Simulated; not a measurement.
# C5HAlClF7O2: one molecule under many settings, part 2 of 2

Gaussian basis; the settings change from run to run. Earlier steps stand in the parts before.

## (7) PBE-QIDH/aug-pcseg-2

Set apart from the defaults: unrestricted orbitals, relativity set to scalar.

in.yaml reads:

```yaml
crystal:
  periodic: [false, false, false]
  atoms:
    - {symbol: F, position_ang: [-2.176469, 2.492231, 1.340869]}
    - {symbol: C, position_ang: [-1.631243, 1.327579, 1.626142]}
    - {symbol: F, position_ang: [-0.913773, 1.448186, 2.744007]}
    - {symbol: F, position_ang: [-2.600619, 0.439640, 1.851544]}
    - {symbol: C, position_ang: [-0.729774, 0.829582, 0.483972]}
    - {symbol: C, position_ang: [-0.092274, -0.391464, 0.648392]}
    - {symbol: C, position_ang: [0.748312, -0.877974, -0.342120]}
    - {symbol: C, position_ang: [1.443651, -2.227087, -0.093907]}
    - {symbol: F, position_ang: [2.216529, -2.567437, -1.104797]}
    - {symbol: F, position_ang: [0.525348, -3.177243, 0.087635]}
    - {symbol: F, position_ang: [2.185528, -2.153284, 1.011980]}
    - {symbol: O, position_ang: [1.007144, -0.319844, -1.442080]}
    - {symbol: Al, position_ang: [0.317751, 1.259661, -2.030878]}
    - {symbol: F, position_ang: [1.529405, 2.360218, -2.138178]}
    - {symbol: Cl, position_ang: [-0.963727, 0.928225, -3.638535]}
    - {symbol: O, position_ang: [-0.643680, 1.587524, -0.519284]}
    - {symbol: H, position_ang: [-0.241007, -0.958913, 1.555239]}
basis:
  gaussian: {orbitals: aug-pcseg-2}
magnetization: {spin_polarized: true, initial_magnetization: 0}
hamiltonian: {xc: {name: PBE-QIDH}, pseudopotentials: {relativity: scalar}}
output: {forces: true}
```

The run is started by

```
$ dft run in.yaml --threads 11 --pin off --events-out ev --progress --plain --max-ram 174080MiB --backend cuda --devices 0, --max-vram 75GiB
```

The program printed, shortened:

```text
Functional definition: PBE-QIDH
  name "PBE-QIDH"
  cite "Brémond, Sancho-García, Pérez-Jiménez & Adamo, J. Chem. Phys. 141, 031101 (2014) doi:10.1063/1.4890314"
  cite "Perdew, Burke & Ernzerhof, Phys. Rev. Lett. 77, 3865 (1996) doi:10.1103/PhysRevLett.77.3865"
[...]
5017 factors; integrals over basis functions are off by at most 9.7e-4 eV
[...]
mean field -47441.26631618 eV, -1743.4343802743 hartree, gradient 9.8e-7 eV, S^2 0.000000; 2 other end points of the search recorded, 1 dependent functions left out
24 core orbitals not correlated: weight in the atoms' cores, before any rotation towards them, 1.000 or more for the frozen orbitals, at most 0.000 for the correlated occupied ones
reference -47441.26634943 eV, -1743.4343814962 hartree; 46, 46 occupied and 696, 696 virtual orbitals, 5017 factors
second order -96.39744151 eV of doubles, -0.00000000 eV of singles
[...]
Atom 7 at     1.443651    -2.227087    -0.093907 Å, force     0.077513    -0.163506     0.042589 eV/Å
Atom 8 at     2.216529    -2.567437    -1.104797 Å, force    -0.255896     0.113873     0.333199 eV/Å
Atom 9 at     0.525348    -3.177243     0.087635 Å, force     0.307174     0.313960    -0.054300 eV/Å
Atom 10 at     2.185528    -2.153284     1.011980 Å, force    -0.248668    -0.030130    -0.362956 eV/Å
Atom 11 at     1.007144    -0.319844    -1.442080 Å, force    -0.073224    -0.031971     0.163821 eV/Å
Atom 12 at     0.317751     1.259661    -2.030878 Å, force     0.066458     0.077588    -0.041962 eV/Å
Atom 13 at     1.529405     2.360218    -2.138178 Å, force    -0.194487    -0.175082     0.014204 eV/Å
Atom 14 at    -0.963727     0.928225    -3.638535 Å, force     0.115918     0.030873     0.143697 eV/Å
Atom 15 at    -0.643680     1.587524    -0.519284 Å, force     0.023220    -0.143391     0.109606 eV/Å
Atom 16 at    -0.241007    -0.958913     1.555239 Å, force     0.026650     0.103079    -0.165553 eV/Å
Dipole moment:    -0.110258    -0.409308     0.648902 e Å
```

It took 37 s on 1 × H100 with 11 threads of AMD EPYC 7R13, shared host; peak host memory 16 GiB.

Largest force 0.443 eV/Å, dipole 3.72 D, ⟨S²⟩ 0.000.

## (8) r2SCAN/cc-pVDZ

Options: the search for lower states set to full.

in.yaml: that of step 7 with these lines changed.

```diff
@@ -21,5 +21,5 @@
 basis:
-  gaussian: {orbitals: aug-pcseg-2}
-magnetization: {spin_polarized: true, initial_magnetization: 0}
-hamiltonian: {xc: {name: PBE-QIDH}, pseudopotentials: {relativity: scalar}}
+  gaussian: {orbitals: cc-pVDZ}
+hamiltonian: {xc: {name: r2SCAN}}
+scf: {lower_state_search: full}
 output: {forces: true}
```

The run is started by

```
$ dft run in.yaml --threads 11 --pin off --events-out ev --progress --plain --max-ram 174080MiB --backend cpu
```

The program printed, shortened:

```text
Functional definition: r2SCAN
  name "r2SCAN"
  cite "Furness, Kaplan, Ning, Perdew & Sun, J. Phys. Chem. Lett. 11, 8208 (2020) doi:10.1021/acs.jpclett.0c02405"
  cite "Furness, Kaplan, Ning, Perdew & Sun, J. Phys. Chem. Lett. 11, 9248 (2020) doi:10.1021/acs.jpclett.0c03077"
  parent r2scan
[...]
2697 factors; their error is unknown
[...]
mean field -47427.17499272 eV, -1742.9165336885 hartree, gradient 2.8e-5 eV, S^2 0.000000; 0 other end points of the search recorded, 0 dependent functions left out
[...]
reference -47427.17500556 eV, -1742.9165341605 hartree; 70, 70 occupied and 167, 167 virtual orbitals, 2697 factors
Total energy: -47427.17500556 eV, -1742.9165341605 hartree
Atom 0 at    -2.176469     2.492231     1.340869 Å, force    -0.242382     0.559480    -0.175962 eV/Å
Atom 1 at    -1.631243     1.327579     1.626142 Å, force     0.307345    -0.115011    -0.437678 eV/Å
[...]
Atom 7 at     1.443651    -2.227087    -0.093907 Å, force    -0.209314     0.483536    -0.148247 eV/Å
Atom 8 at     2.216529    -2.567437    -1.104797 Å, force     0.359732    -0.127344    -0.506752 eV/Å
Atom 9 at     0.525348    -3.177243     0.087635 Å, force    -0.454822    -0.418967     0.116730 eV/Å
Atom 10 at     2.185528    -2.153284     1.011980 Å, force     0.312225     0.051801     0.544799 eV/Å
Atom 11 at     1.007144    -0.319844    -1.442080 Å, force     0.464310    -0.120112    -0.690902 eV/Å
Atom 12 at     0.317751     1.259661    -2.030878 Å, force    -0.618678    -0.352922    -0.377676 eV/Å
Atom 13 at     1.529405     2.360218    -2.138178 Å, force     1.069640     0.960402    -0.071417 eV/Å
Atom 14 at    -0.963727     0.928225    -3.638535 Å, force    -0.340401    -0.093871    -0.414788 eV/Å
Atom 15 at    -0.643680     1.587524    -0.519284 Å, force    -0.282998     0.743719    -0.273233 eV/Å
Atom 16 at    -0.241007    -0.958913     1.555239 Å, force    -0.048273    -0.184637     0.295121 eV/Å
Dipole moment:    -0.116499    -0.410748     0.640718 e Å
```

Run time: 4.4 s. Hardware: 11 threads of AMD EPYC 7R13, shared host.

Largest force 1.439 eV/Å, dipole 3.70 D.

## (9) B2PLYP/6-31G

Set apart from the defaults: atoms shaken by 0.03 Å, the search for lower states set to light.

in.yaml reads:

```yaml
crystal:
  periodic: [false, false, false]
  atoms:
    - {symbol: F, position_ang: [-2.184183, 2.535067, 1.356177]}
    - {symbol: C, position_ang: [-1.605940, 1.314060, 1.578780]}
    - {symbol: F, position_ang: [-0.932345, 1.402758, 2.768995]}
    - {symbol: F, position_ang: [-2.585325, 0.397910, 1.851360]}
    - {symbol: C, position_ang: [-0.739615, 0.840413, 0.466587]}
    - {symbol: C, position_ang: [-0.088792, -0.366921, 0.659164]}
    - {symbol: C, position_ang: [0.726207, -0.943916, -0.328135]}
    - {symbol: C, position_ang: [1.383872, -2.181015, -0.067026]}
    - {symbol: F, position_ang: [2.236564, -2.601854, -1.101281]}
    - {symbol: F, position_ang: [0.521763, -3.177147, 0.109625]}
    - {symbol: F, position_ang: [2.159631, -2.135064, 1.011009]}
    - {symbol: O, position_ang: [0.974891, -0.341588, -1.447050]}
    - {symbol: Al, position_ang: [0.310086, 1.247757, -2.033945]}
    - {symbol: F, position_ang: [1.515369, 2.367153, -2.135057]}
    - {symbol: Cl, position_ang: [-0.965983, 0.919319, -3.608182]}
    - {symbol: O, position_ang: [-0.616883, 1.611721, -0.500826]}
    - {symbol: H, position_ang: [-0.248735, -1.000819, 1.524191]}
basis:
  gaussian: {orbitals: 6-31G}
hamiltonian: {xc: {name: B2PLYP}}
scf: {lower_state_search: light}
```

Launched as before.

The program printed, shortened:

```text
Functional definition: B2PLYP
  name "B2PLYP"
  cite "Grimme, J. Chem. Phys. 124, 034108 (2006) doi:10.1063/1.2148954"
  cite "Becke, Phys. Rev. A 38, 3098 (1988) doi:10.1103/PhysRevA.38.3098"
  cite "Lee, Yang & Parr, Phys. Rev. B 37, 785 (1988) doi:10.1103/PhysRevB.37.785"
[...]
1623 factors; integrals over basis functions are off by at most 1.8e-4 eV
[...]
mean field -47376.48649200 eV, -1741.0537656450 hartree, gradient 7.2e-6 eV, S^2 0.000000; 0 other end points of the search recorded, 0 dependent functions left out
24 core orbitals not correlated: weight in the atoms' cores, before any rotation towards them, 1.000 or more for the frozen orbitals, at most 0.000 for the correlated occupied ones
reference -47376.48667865 eV, -1741.0537725043 hartree; 46, 46 occupied and 84, 84 virtual orbitals, 1623 factors
second order -54.69603787 eV of doubles, -0.00000000 eV of singles
Total energy: -47391.25460888 eV, -1741.5964839301 hartree
```

It took 3.2 s on 11 threads of AMD EPYC 7R13, shared host.

## (10) PBEsol/def2-TZVPP

Set apart from the defaults: relativity set to none.

in.yaml reads:

```yaml
crystal:
  periodic: [false, false, false]
  atoms:
    - {symbol: F, position_ang: [-2.176469, 2.492231, 1.340869]}
    - {symbol: C, position_ang: [-1.631243, 1.327579, 1.626142]}
    - {symbol: F, position_ang: [-0.913773, 1.448186, 2.744007]}
    - {symbol: F, position_ang: [-2.600619, 0.439640, 1.851544]}
    - {symbol: C, position_ang: [-0.729774, 0.829582, 0.483972]}
    - {symbol: C, position_ang: [-0.092274, -0.391464, 0.648392]}
    - {symbol: C, position_ang: [0.748312, -0.877974, -0.342120]}
    - {symbol: C, position_ang: [1.443651, -2.227087, -0.093907]}
    - {symbol: F, position_ang: [2.216529, -2.567437, -1.104797]}
    - {symbol: F, position_ang: [0.525348, -3.177243, 0.087635]}
    - {symbol: F, position_ang: [2.185528, -2.153284, 1.011980]}
    - {symbol: O, position_ang: [1.007144, -0.319844, -1.442080]}
    - {symbol: Al, position_ang: [0.317751, 1.259661, -2.030878]}
    - {symbol: F, position_ang: [1.529405, 2.360218, -2.138178]}
    - {symbol: Cl, position_ang: [-0.963727, 0.928225, -3.638535]}
    - {symbol: O, position_ang: [-0.643680, 1.587524, -0.519284]}
    - {symbol: H, position_ang: [-0.241007, -0.958913, 1.555239]}
basis:
  gaussian: {orbitals: def2-TZVPP}
hamiltonian: {xc: {name: PBEsol}, pseudopotentials: {relativity: none}}
output: {forces: true}
```

The run is started by

```
$ dft run in.yaml --threads 11 --pin off --events-out ev --progress --plain --max-ram 174080MiB --backend cuda --devices 0, --max-vram 75GiB
```

The program printed, shortened:

```text
Functional definition: PBEsol
  name "PBEsol"
  cite "Perdew et al., Phys. Rev. Lett. 100, 136406 (2008) doi:10.1103/PhysRevLett.100.136406"
  cite "Perdew, Burke & Ernzerhof, Phys. Rev. Lett. 77, 3865 (1996) doi:10.1103/PhysRevLett.77.3865"
  parent pbesol
[...]
2916 factors; their error is unknown
[...]
mean field -47294.34512370 eV, -1738.0351260373 hartree, gradient 2.1e-5 eV, S^2 0.000000; 0 other end points of the search recorded, 0 dependent functions left out
[...]
reference -47294.34517237 eV, -1738.0351278262 hartree; 70, 70 occupied and 462, 462 virtual orbitals, 2916 factors
Total energy: -47294.34517237 eV, -1738.0351278262 hartree
Atom 0 at    -2.176469     2.492231     1.340869 Å, force    -0.235046     0.530263    -0.156123 eV/Å
Atom 1 at    -1.631243     1.327579     1.626142 Å, force     0.234693    -0.108567    -0.314992 eV/Å
[...]
Atom 7 at     1.443651    -2.227087    -0.093907 Å, force    -0.169091     0.360437    -0.087907 eV/Å
Atom 8 at     2.216529    -2.567437    -1.104797 Å, force     0.344131    -0.130511    -0.474519 eV/Å
Atom 9 at     0.525348    -3.177243     0.087635 Å, force    -0.433352    -0.426198     0.089605 eV/Å
Atom 10 at     2.185528    -2.153284     1.011980 Å, force     0.332342     0.043796     0.516916 eV/Å
Atom 11 at     1.007144    -0.319844    -1.442080 Å, force     0.226840     0.210556    -0.650958 eV/Å
Atom 12 at     0.317751     1.259661    -2.030878 Å, force    -0.134148    -0.083406    -0.068054 eV/Å
Atom 13 at     1.529405     2.360218    -2.138178 Å, force     0.210692     0.191471    -0.018648 eV/Å
Atom 14 at    -0.963727     0.928225    -3.638535 Å, force    -0.055317    -0.012175    -0.073648 eV/Å
Atom 15 at    -0.643680     1.587524    -0.519284 Å, force    -0.035730     0.514023    -0.504387 eV/Å
Atom 16 at    -0.241007    -0.958913     1.555239 Å, force    -0.052703    -0.198784     0.316468 eV/Å
Dipole moment:    -0.111024    -0.390420     0.608478 e Å
```

It took 9.5 s on 1 × H100 with 11 threads of AMD EPYC 7R13, shared host.

Largest force 0.721 eV/Å, dipole 3.51 D.

## (11) All runs side by side

```
               level  charge  multiplicity              geometry  functions  energy (eV)   time
      r2SCANh/6-31G*       0             1               relaxed        250   -47422.963  5.5 s
         CCSD/STO-3G       0             1  shaken, point charge         89   -46683.461  3.2 s
        RPBE/cc-pVTZ       0             1               relaxed        502   -47447.919    8 s
    B3LYP/def2-TZVPD       0             1               relaxed        643   -47453.226  9.5 s
     BLYP/def2-mTZVP       0             1                scaled        323   -47438.904  5.5 s
PBE-QIDH/aug-pcseg-2       0             1               relaxed        767   -47473.399   37 s
      r2SCAN/cc-pVDZ       0             1               relaxed        237   -47427.175  4.4 s
        B2PLYP/6-31G       0             1                shaken        154   -47391.255  3.2 s
   PBEsol/def2-TZVPP       0             1               relaxed        532   -47294.345  9.5 s
```

## (12) What came out

The summary covers parts 1 to 2.

| quantity | value |
| --- | --- |
| runs | 9 |
| quickest | CCSD/STO-3G, 3.2 s |
| slowest | PBE-QIDH/aug-pcseg-2, 37 s |
| spread of total energies, same state and geometry | 179.1 eV |
| dipole, same state and geometry | 3.51 to 3.72 D |

**Reading.** PBE-QIDH/aug-pcseg-2 took 12 times as long as CCSD/STO-3G. The jobs differ in tasks and options as well as level. Total energies at one charge and spin differ by 179 eV between levels, so only differences within one level mean anything. Some of these runs are scalar-relativistic and others not, which shifts the totals of all-electron atoms past neon by eV; core potentials, where a basis has them, take the core out of the total altogether. At the PBE0-D4/def2-TZVP geometry and in the same state, runs without warnings or point charges leave forces up to 1.44 eV/Å (r2SCAN/cc-pVDZ). At that geometry and state the dipole changes by 6 % between the lowest and highest value.
